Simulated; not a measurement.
# CH₅O₂Si radical: single points with varied inputs

Aim: run CH₅O₂Si radical under a spread of inputs, and see what each costs and gives.

The runs use an electronic-structure code, Gaussian basis; the settings change from run to run.

## Step 1: The molecule

The geometry comes from an earlier relaxation with PBE0-D4 in a triple-zeta def2 set; it is a stationary point, not always the lowest conformer.

SMILES `C[SiH]([O])O`, 9 atoms, charge 0, spin multiplicity 2.

Atoms are counted from 1 here; the program's logs count them from 0.

Bond lengths: C1–Si2 1.852 Å, C1–H5 1.091 Å, C1–H6 1.092 Å, C1–H7 1.092 Å, Si2–O3 1.651 Å, Si2–O4 1.638 Å, Si2–H8 1.498 Å, O4–H9 0.958 Å. Angles: Si2–C1–H5 110.5°, Si2–C1–H6 109.9°, Si2–C1–H7 110.2°, H5–C1–H6 109.2°, H5–C1–H7 108.8°, H6–C1–H7 108.2°, C1–Si2–O3 112.2°, C1–Si2–O4 106.2°, C1–Si2–H8 114.5°, O3–Si2–O4 115.5°, O3–Si2–H8 96.9°, O4–Si2–H8 111.7°, Si2–O4–H9 118.1°.

Geometry (Å):

```xyz
9

C     0.2444    1.2305   -0.0903
Si   -0.2721   -0.5161    0.2452
O     0.0277   -0.9675    1.8051
O     0.4472   -1.4334   -0.9063
H    -0.2511    1.9151    0.5995
H    -0.0146    1.5046   -1.1151
H     1.3250    1.3341    0.0275
H    -1.7542   -0.7293    0.2771
H     0.3364   -2.3842   -0.8596
```

## Step 2: RPBE/def2-mTZVPP

Set apart from the defaults: density fitting with def2-universal-jkfit, a grid of angular degree 23, D4 dispersion.

File in.yaml:

```yaml
crystal:
  periodic: [false, false, false]
  atoms:
    - {symbol: C, position_ang: [0.244356, 1.230468, -0.090278]}
    - {symbol: Si, position_ang: [-0.272069, -0.516141, 0.245179]}
    - {symbol: O, position_ang: [0.027694, -0.967482, 1.805052]}
    - {symbol: O, position_ang: [0.447190, -1.433417, -0.906313]}
    - {symbol: H, position_ang: [-0.251138, 1.915089, 0.599469]}
    - {symbol: H, position_ang: [-0.014581, 1.504557, -1.115110]}
    - {symbol: H, position_ang: [1.325009, 1.334108, 0.027468]}
    - {symbol: H, position_ang: [-1.754218, -0.729272, 0.277110]}
    - {symbol: H, position_ang: [0.336356, -2.384209, -0.859574]}
basis:
  gaussian: {orbitals: def2-mTZVPP, fitting: {mean_field: def2-universal-jkfit}, final_grid: {core_spheres: 8, valence_spheres: 7, degree: 23}}
magnetization: {spin_polarized: true, initial_magnetization: 1}
hamiltonian: {xc: {name: RPBE}, dispersion: d4}
output: {forces: true}
```

On the command line:

```bash
> dft run in.yaml --threads 4 --pin off --events-out ev --progress --plain --max-ram 10444MiB
```

The program printed:

```text
Functional definition: RPBE
  name "RPBE"
  cite "Hammer, Hansen & Nørskov, Phys. Rev. B 59, 7413 (1999) doi:10.1103/PhysRevB.59.7413"
  cite "Perdew, Burke & Ernzerhof, Phys. Rev. Lett. 77, 3865 (1996) doi:10.1103/PhysRevLett.77.3865"
  parameter kappa = 0.804
  parameter beta = 0.06672455060314922
  exchange = rpbe_x(kappa = kappa, mu = beta*pi^2/3)
  correlation = pbe_c(beta = beta)
447 factors; integrals over basis functions are off by at most 8.8e-1 eV
mean field evaluation 1: about -13075.3396 eV, gradient 6.6e1 eV
mean field evaluation 2: about -12987.8028 eV, gradient 1.4e2 eV
mean field evaluation 4: about -13089.7394 eV, gradient 2.3e1 eV
mean field evaluation 8: about -13091.8527 eV, gradient 2.1e-1 eV
mean field evaluation 16: about -13091.8489 eV, gradient 1.2e-3 eV
mean field evaluation 32: about -13091.8344 eV, gradient 1.6e0 eV
mean field -13091.84891733 eV, -481.1165737381 hartree, gradient 1.4e-5 eV, S^2 0.753369; 4 other end points of the search recorded, 0 dependent functions left out
the calculation of the forces begins
reference -13091.84895160 eV, -481.1165749974 hartree; 21, 20 occupied and 98, 99 virtual orbitals, 447 factors
Total energy: -13092.42209424 eV, -481.1376376010 hartree
Atom 0 at     0.244356     1.230468    -0.090278 Å, force     0.017924     0.322803    -0.109140 eV/Å
Atom 1 at    -0.272069    -0.516141     0.245179 Å, force    -0.059975    -0.038903     0.624276 eV/Å
Atom 2 at     0.027694    -0.967482     1.805052 Å, force    -0.037614    -0.028097     0.335438 eV/Å
Atom 3 at     0.447190    -1.433417    -0.906313 Å, force     0.400497     0.133529    -0.808287 eV/Å
Atom 4 at    -0.251138     1.915089     0.599469 Å, force    -0.128805     0.157785     0.183952 eV/Å
Atom 5 at    -0.014581     1.504557    -1.115110 Å, force    -0.069651     0.073436    -0.282587 eV/Å
Atom 6 at     1.325009     1.334108     0.027468 Å, force     0.268398    -0.020160     0.045726 eV/Å
Atom 7 at    -1.754218    -0.729272     0.277110 Å, force    -0.342410    -0.003778    -0.016225 eV/Å
Atom 8 at     0.336356    -2.384209    -0.859574 Å, force    -0.048362    -0.596616     0.026848 eV/Å
Dipole moment:    -0.104015     0.090889    -0.341458 e Å
```

Wall time 1.4 s (4 threads of AMD EPYC 7B13, shared host).

Largest force 0.912 eV/Å, dipole 1.77 D, ⟨S²⟩ 0.753.

## Step 3: revPBE0/6-31G

Options: atoms shaken by 0.03 Å, D3(BJ) with three-body dispersion.

File in.yaml:

```yaml
crystal:
  periodic: [false, false, false]
  atoms:
    - {symbol: C, position_ang: [0.260462, 1.210193, -0.075798]}
    - {symbol: Si, position_ang: [-0.337912, -0.549299, 0.266166]}
    - {symbol: O, position_ang: [0.047057, -0.983522, 1.795020]}
    - {symbol: O, position_ang: [0.493011, -1.434073, -0.883797]}
    - {symbol: H, position_ang: [-0.261405, 1.925790, 0.608305]}
    - {symbol: H, position_ang: [0.005365, 1.460447, -1.157319]}
    - {symbol: H, position_ang: [1.332523, 1.357654, 0.018288]}
    - {symbol: H, position_ang: [-1.761209, -0.716655, 0.293693]}
    - {symbol: H, position_ang: [0.403427, -2.333082, -0.812365]}
basis:
  gaussian: {orbitals: 6-31G}
magnetization: {spin_polarized: true, initial_magnetization: 1}
hamiltonian: {xc: {name: revPBE0}, dispersion: d3bjatm}
output: {forces: true}
```

Same command.

The program printed:

```text
Functional definition: revPBE0
  name "revPBE0"
  cite "Zhang & Yang, Phys. Rev. Lett. 80, 890 (1998) doi:10.1103/PhysRevLett.80.890"
  cite "Adamo & Barone, J. Chem. Phys. 110, 6158 (1999) doi:10.1063/1.478522"
  cite "Perdew, Burke & Ernzerhof, Phys. Rev. Lett. 77, 3865 (1996) doi:10.1103/PhysRevLett.77.3865"
  parameter a = 0.25
  parameter kappa = 1.245
  parameter beta = 0.06672455060314922
  exchange = (1 - a)*pbe_x(kappa = kappa, mu = beta*pi^2/3) + a*exact_x
  correlation = pbe_c(beta = beta)
577 factors; integrals over basis functions are off by at most 3.6e-4 eV
mean field evaluation 1: about -13072.2889 eV, gradient 4.8e1 eV
mean field evaluation 2: about -13055.7358 eV, gradient 7.9e1 eV
mean field evaluation 4: about -13081.9951 eV, gradient 8.8e0 eV
mean field evaluation 8: about -13082.5035 eV, gradient 1.0e0 eV
mean field evaluation 16: about -13082.5130 eV, gradient 8.7e-3 eV
mean field evaluation 32: about -13082.3008 eV, gradient 1.8e0 eV
mean field -13082.51305411 eV, -480.7734870928 hartree, gradient 1.9e-5 eV, S^2 0.753257; 2 other end points of the search recorded, 0 dependent functions left out
the calculation of the forces begins
reference -13082.51308269 eV, -480.7734881431 hartree; 21, 20 occupied and 29, 30 virtual orbitals, 577 factors
Total energy: -13082.85481072 eV, -480.7860464166 hartree
Atom 0 at     0.260462     1.210193    -0.075798 Å, force    -1.156625     1.081628    -0.806119 eV/Å
Atom 1 at    -0.337912    -0.549299     0.266166 Å, force     0.510365     2.860080    -2.557159 eV/Å
Atom 2 at     0.047057    -0.983522     1.795020 Å, force     0.850880    -1.112305     3.910905 eV/Å
Atom 3 at     0.493011    -1.434073    -0.883797 Å, force     0.463475     2.587756    -0.977775 eV/Å
Atom 4 at    -0.261405     1.925790     0.608305 Å, force     0.366371    -0.422198    -0.588175 eV/Å
Atom 5 at     0.005365     1.460447    -1.157319 Å, force     0.159832    -0.229969     1.267151 eV/Å
Atom 6 at     1.332523     1.357654     0.018288 Å, force     0.225553    -0.296465     0.190341 eV/Å
Atom 7 at    -1.761209    -0.716655     0.293693 Å, force    -1.483878    -0.243726    -0.139661 eV/Å
Atom 8 at     0.403427    -2.333082    -0.812365 Å, force     0.064025    -4.224802    -0.299507 eV/Å
Dipole moment:    -0.293374     0.040139    -0.222848 e Å
```

Run time: 1.5 s. Hardware: 4 threads of AMD EPYC 7B13, shared host.

Largest force 4.236 eV/Å, dipole 1.78 D, ⟨S²⟩ 0.753.

## Step 4: BHLYP/def2-SVPD

Set apart from the defaults: a grid of angular degree 47, D3(BJ) with three-body dispersion.

File in.yaml:

```yaml
crystal:
  periodic: [false, false, false]
  atoms:
    - {symbol: C, position_ang: [0.244356, 1.230468, -0.090278]}
    - {symbol: Si, position_ang: [-0.272069, -0.516141, 0.245179]}
    - {symbol: O, position_ang: [0.027694, -0.967482, 1.805052]}
    - {symbol: O, position_ang: [0.447190, -1.433417, -0.906313]}
    - {symbol: H, position_ang: [-0.251138, 1.915089, 0.599469]}
    - {symbol: H, position_ang: [-0.014581, 1.504557, -1.115110]}
    - {symbol: H, position_ang: [1.325009, 1.334108, 0.027468]}
    - {symbol: H, position_ang: [-1.754218, -0.729272, 0.277110]}
    - {symbol: H, position_ang: [0.336356, -2.384209, -0.859574]}
basis:
  gaussian: {orbitals: def2-SVPD, final_grid: {core_spheres: 20, valence_spheres: 16, degree: 47}}
magnetization: {spin_polarized: true, initial_magnetization: 1}
hamiltonian: {xc: {name: BHLYP}, dispersion: d3bjatm}
output: {forces: true}
```

The command is unchanged.

The program printed:

```text
Functional definition: BHLYP
  name "BHLYP"
  cite "Becke, J. Chem. Phys. 98, 1372 (1993) doi:10.1063/1.464304"
  cite "Becke, Phys. Rev. A 38, 3098 (1988) doi:10.1103/PhysRevA.38.3098"
  cite "Lee, Yang & Parr, Phys. Rev. B 37, 785 (1988) doi:10.1103/PhysRevB.37.785"
  parameter a = 0.5
  exchange = (1 - a)*b88_x + a*exact_x
  correlation = lyp_c
1269 factors; integrals over basis functions are off by at most 1.1e-3 eV
mean field evaluation 1: about -13070.9007 eV, gradient 4.9e1 eV
mean field evaluation 2: about -13059.6704 eV, gradient 7.3e1 eV
mean field evaluation 4: about -13081.4790 eV, gradient 7.6e0 eV
mean field evaluation 8: about -13081.9555 eV, gradient 5.7e-1 eV
mean field evaluation 16: about -13081.9615 eV, gradient 1.5e-2 eV
mean field evaluation 32: about -13081.9616 eV, gradient 6.9e-5 eV
mean field -13081.96161861 eV, -480.7532222119 hartree, gradient 1.3e-5 eV, S^2 0.755562; 2 other end points of the search recorded, 0 dependent functions left out
the calculation of the forces begins
reference -13081.96180157 eV, -480.7532289353 hartree; 21, 20 occupied and 109, 110 virtual orbitals, 1269 factors
Total energy: -13082.17932168 eV, -480.7612226522 hartree
Atom 0 at     0.244356     1.230468    -0.090278 Å, force     0.007636    -0.095908     0.063883 eV/Å
Atom 1 at    -0.272069    -0.516141     0.245179 Å, force    -0.776332     0.712510    -0.476850 eV/Å
Atom 2 at     0.027694    -0.967482     1.805052 Å, force     0.273107    -0.264713     0.759571 eV/Å
Atom 3 at     0.447190    -1.433417    -0.906313 Å, force     0.141501    -0.760983    -0.149566 eV/Å
Atom 4 at    -0.251138     1.915089     0.599469 Å, force     0.007457     0.023188    -0.010093 eV/Å
Atom 5 at    -0.014581     1.504557    -1.115110 Å, force     0.006998    -0.000084     0.008948 eV/Å
Atom 6 at     1.325009     1.334108     0.027468 Å, force     0.006114     0.035116    -0.011721 eV/Å
Atom 7 at    -1.754218    -0.729272     0.277110 Å, force     0.230397     0.015157    -0.058032 eV/Å
Atom 8 at     0.336356    -2.384209    -0.859574 Å, force     0.103122     0.335717    -0.126140 eV/Å
Dipole moment:    -0.085838     0.031618    -0.246748 e Å
```

Run time: 8 s. Hardware: 4 threads of AMD EPYC 7B13, shared host; peak memory 0.45 GiB.

Largest force 1.157 eV/Å, dipole 1.26 D, ⟨S²⟩ 0.756.

## Step 5: r2SCANh/def2-TZVP

Options: a grid of angular degree 23, high accuracy.

in.yaml: that of step 4 with these lines changed.

```diff
@@ -13,5 +13,6 @@
 basis:
-  gaussian: {orbitals: def2-SVPD, final_grid: {core_spheres: 20, valence_spheres: 16, degree: 47}}
+  gaussian: {orbitals: def2-TZVP, final_grid: {core_spheres: 8, valence_spheres: 7, degree: 23}}
 magnetization: {spin_polarized: true, initial_magnetization: 1}
-hamiltonian: {xc: {name: BHLYP}, dispersion: d3bjatm}
+hamiltonian: {xc: {name: r2SCANh}}
+accuracy: high
 output: {forces: true}
```

The command is unchanged.

The program printed:

```text
Functional definition: r2SCANh
  name "r2SCANh"
  cite "Bursch, Neugebauer, Ehlert & Grimme, J. Chem. Phys. 156, 134105 (2022) doi:10.1063/5.0086040"
  cite "Furness, Kaplan, Ning, Perdew & Sun, J. Phys. Chem. Lett. 11, 8208 (2020) doi:10.1021/acs.jpclett.0c02405"
  cite "Furness, Kaplan, Ning, Perdew & Sun, J. Phys. Chem. Lett. 11, 9248 (2020) doi:10.1021/acs.jpclett.0c03077"
  parent r2scan
  parameter a = 0.1
  parameter k0 = 0.174
  parameter k1 = 0.065
  parameter a1 = 4.9479
  exchange = (1 - a)*r2scan_x(k0 = k0, k1 = k1, a1 = a1) + a*exact_x
  correlation = r2scan_c
2898 factors; integrals over basis functions are off by at most 4.4e-9 eV
mean field evaluation 1: about -13076.7329 eV, gradient 5.8e1 eV
mean field evaluation 2: about -13053.2056 eV, gradient 9.4e1 eV
mean field evaluation 4: about -13089.0114 eV, gradient 1.3e1 eV
mean field evaluation 8: about -13089.6936 eV, gradient 5.0e-1 eV
mean field evaluation 16: about -13089.7508 eV, gradient 1.1e-2 eV
mean field evaluation 32: about -13089.7508 eV, gradient 7.3e-6 eV
mean field -13089.75081467 eV, -481.0394698872 hartree, gradient 6.3e-8 eV, S^2 0.756277; 2 other end points of the search recorded, 0 dependent functions left out
the calculation of the forces begins
reference -13089.75081718 eV, -481.0394699796 hartree; 21, 20 occupied and 139, 140 virtual orbitals, 2898 factors
Total energy: -13089.75081718 eV, -481.0394699796 hartree
Atom 0 at     0.244356     1.230468    -0.090278 Å, force    -0.017337     0.006540    -0.000785 eV/Å
Atom 1 at    -0.272069    -0.516141     0.245179 Å, force     0.041304    -0.058172     0.050826 eV/Å
Atom 2 at     0.027694    -0.967482     1.805052 Å, force    -0.025977     0.034189    -0.106571 eV/Å
Atom 3 at     0.447190    -1.433417    -0.906313 Å, force    -0.045285     0.048743     0.056073 eV/Å
Atom 4 at    -0.251138     1.915089     0.599469 Å, force     0.033518    -0.033073    -0.044100 eV/Å
Atom 5 at    -0.014581     1.504557    -1.115110 Å, force     0.019836    -0.007982     0.055938 eV/Å
Atom 6 at     1.325009     1.334108     0.027468 Å, force    -0.061253    -0.011435    -0.007859 eV/Å
Atom 7 at    -1.754218    -0.729272     0.277110 Å, force     0.051856     0.012741    -0.003287 eV/Å
Atom 8 at     0.336356    -2.384209    -0.859574 Å, force     0.003338     0.008450    -0.000235 eV/Å
Dipole moment:    -0.075458     0.035266    -0.277011 e Å
```

Wall time 8.5 s (4 threads of AMD EPYC 7B13, shared host); peak memory 0.82 GiB.

Largest force 0.115 eV/Å, dipole 1.39 D, ⟨S²⟩ 0.756.

## Step 6: revPBE/def2-mTZVP

This run has atoms shaken by 0.03 Å, D4 dispersion, high accuracy.

File in.yaml:

```yaml
crystal:
  periodic: [false, false, false]
  atoms:
    - {symbol: C, position_ang: [0.219675, 1.212597, -0.110895]}
    - {symbol: Si, position_ang: [-0.265228, -0.507493, 0.227931]}
    - {symbol: O, position_ang: [0.043403, -0.958866, 1.788037]}
    - {symbol: O, position_ang: [0.471329, -1.359205, -0.910951]}
    - {symbol: H, position_ang: [-0.278847, 1.912852, 0.565896]}
    - {symbol: H, position_ang: [0.009884, 1.510165, -1.164561]}
    - {symbol: H, position_ang: [1.273903, 1.338997, -0.032268]}
    - {symbol: H, position_ang: [-1.792830, -0.757453, 0.251457]}
    - {symbol: H, position_ang: [0.349613, -2.430131, -0.930584]}
basis:
  gaussian: {orbitals: def2-mTZVP}
magnetization: {spin_polarized: true, initial_magnetization: 1}
hamiltonian: {xc: {name: revPBE}, dispersion: d4}
accuracy: high
```

Same command.

The program printed:

```text
Functional definition: revPBE
  name "revPBE"
  cite "Zhang & Yang, Phys. Rev. Lett. 80, 890 (1998) doi:10.1103/PhysRevLett.80.890"
  cite "Perdew, Burke & Ernzerhof, Phys. Rev. Lett. 77, 3865 (1996) doi:10.1103/PhysRevLett.77.3865"
  parameter kappa = 1.245
  parameter beta = 0.06672455060314922
  exchange = pbe_x(kappa = kappa, mu = beta*pi^2/3)
  correlation = pbe_c(beta = beta)
2091 factors; integrals over basis functions are off by at most 3.8e-9 eV
mean field evaluation 1: about -13071.9076 eV, gradient 6.7e1 eV
mean field evaluation 2: about -12995.4101 eV, gradient 1.4e2 eV
mean field evaluation 4: about -13086.5153 eV, gradient 2.4e1 eV
mean field evaluation 8: about -13088.9156 eV, gradient 2.1e-1 eV
mean field evaluation 16: about -13088.9095 eV, gradient 1.2e-3 eV
mean field evaluation 32: about -13088.5891 eV, gradient 4.5e0 eV
mean field -13088.90949878 eV, -481.0085520986 hartree, gradient 7.7e-8 eV, S^2 0.753395; 4 other end points of the search recorded, 0 dependent functions left out
reference -13088.90950372 eV, -481.0085522800 hartree; 21, 20 occupied and 83, 84 virtual orbitals, 2091 factors
Total energy: -13089.40302852 eV, -481.0266889820 hartree
```

Run time: 3.8 s. Hardware: 4 threads of AMD EPYC 7B13, shared host; peak memory 0.36 GiB.

⟨S²⟩ 0.753.

## Step 7: MP2/def2-TZVPD

Options: atoms shaken by 0.15 Å, density fitting with def2-universal-jkfit.

File in.yaml:

```yaml
crystal:
  periodic: [false, false, false]
  atoms:
    - {symbol: C, position_ang: [0.109833, 1.115791, -0.037042]}
    - {symbol: Si, position_ang: [-0.253824, -0.466600, 0.216795]}
    - {symbol: O, position_ang: [-0.011602, -1.281250, 1.867118]}
    - {symbol: O, position_ang: [0.380442, -1.317868, -0.910270]}
    - {symbol: H, position_ang: [-0.243314, 1.861579, 0.568777]}
    - {symbol: H, position_ang: [0.003054, 1.289099, -0.920259]}
    - {symbol: H, position_ang: [1.408687, 1.062923, -0.000186]}
    - {symbol: H, position_ang: [-1.698558, -0.792160, 0.431000]}
    - {symbol: H, position_ang: [0.238602, -2.411175, -0.691112]}
basis:
  gaussian: {orbitals: def2-TZVPD, fitting: {mean_field: def2-universal-jkfit}}
magnetization: {spin_polarized: true, initial_magnetization: 1}
hamiltonian: {xc: {name: HF}}
correlation: {method: mp2}
output: {forces: true}
```

Launched as before.

The program printed:

```text
Functional definition: HF
  name "HF"
  cite "Fock, Z. Phys. 61, 126 (1930) doi:10.1007/BF01340294"
  parent pbe
  exchange = exact_x
  correlation = 0
447 factors; integrals over basis functions are off by at most 8.8e-1 eV
mean field evaluation 1: about -13037.3884 eV, gradient 3.9e1 eV
mean field evaluation 2: about -13041.5215 eV, gradient 3.4e1 eV
mean field evaluation 4: about -13046.5485 eV, gradient 3.7e0 eV
mean field evaluation 8: about -13046.8984 eV, gradient 6.2e-1 eV
mean field evaluation 16: about -13046.9087 eV, gradient 2.7e0 eV
mean field -13046.93922784 eV, -479.4661730900 hartree, gradient 1.6e-6 eV, S^2 0.759906; 4 other end points of the search recorded, 0 dependent functions left out
8 core orbitals not correlated: weight in the atoms' cores, before any rotation towards them, 1.000 or more for the frozen orbitals, at most 0.000 for the correlated occupied ones
reference -13046.93922784 eV, -479.4661730900 hartree; 13, 12 occupied and 184, 185 virtual orbitals, 447 factors
second order -19.69324616 eV of doubles, -0.00000000 eV of singles
the calculation of the forces begins
mean field evaluation 32: about -13046.9392 eV, gradient 1.6e-6 eV
Total energy: -13066.63247400 eV, -480.1898865379 hartree
Atom 0 at     0.109833     1.115791    -0.037042 Å, force     7.848751     1.417829     7.767213 eV/Å
Atom 1 at    -0.253824    -0.466600     0.216795 Å, force    -3.950981    -5.643121     6.859800 eV/Å
Atom 2 at    -0.011602    -1.281250     1.867118 Å, force     0.170771     1.528335    -2.460848 eV/Å
Atom 3 at     0.380442    -1.317868    -0.910270 Å, force     1.253097    -6.958826    -1.943610 eV/Å
Atom 4 at    -0.243314     1.861579     0.568777 Å, force    -0.685009     1.789692     1.577067 eV/Å
Atom 5 at     0.003054     1.289099    -0.920259 Å, force    -1.609287     2.457671   -10.632686 eV/Å
Atom 6 at     1.408687     1.062923    -0.000186 Å, force    -3.650798     0.480923     0.239579 eV/Å
Atom 7 at    -1.698558    -0.792160     0.431000 Å, force    -0.057769     0.229363    -0.330635 eV/Å
Atom 8 at     0.238602    -2.411175    -0.691112 Å, force     0.681225     4.698134    -1.075881 eV/Å
Dipole moment:     0.084916     0.225094    -0.426997 e Å
```

It took 6 s on 4 threads of AMD EPYC 7B13, shared host; peak memory 0.71 GiB.

Largest force 11.133 eV/Å, dipole 2.35 D, ⟨S²⟩ 0.760.

(Part 1 of 2 ends here.)
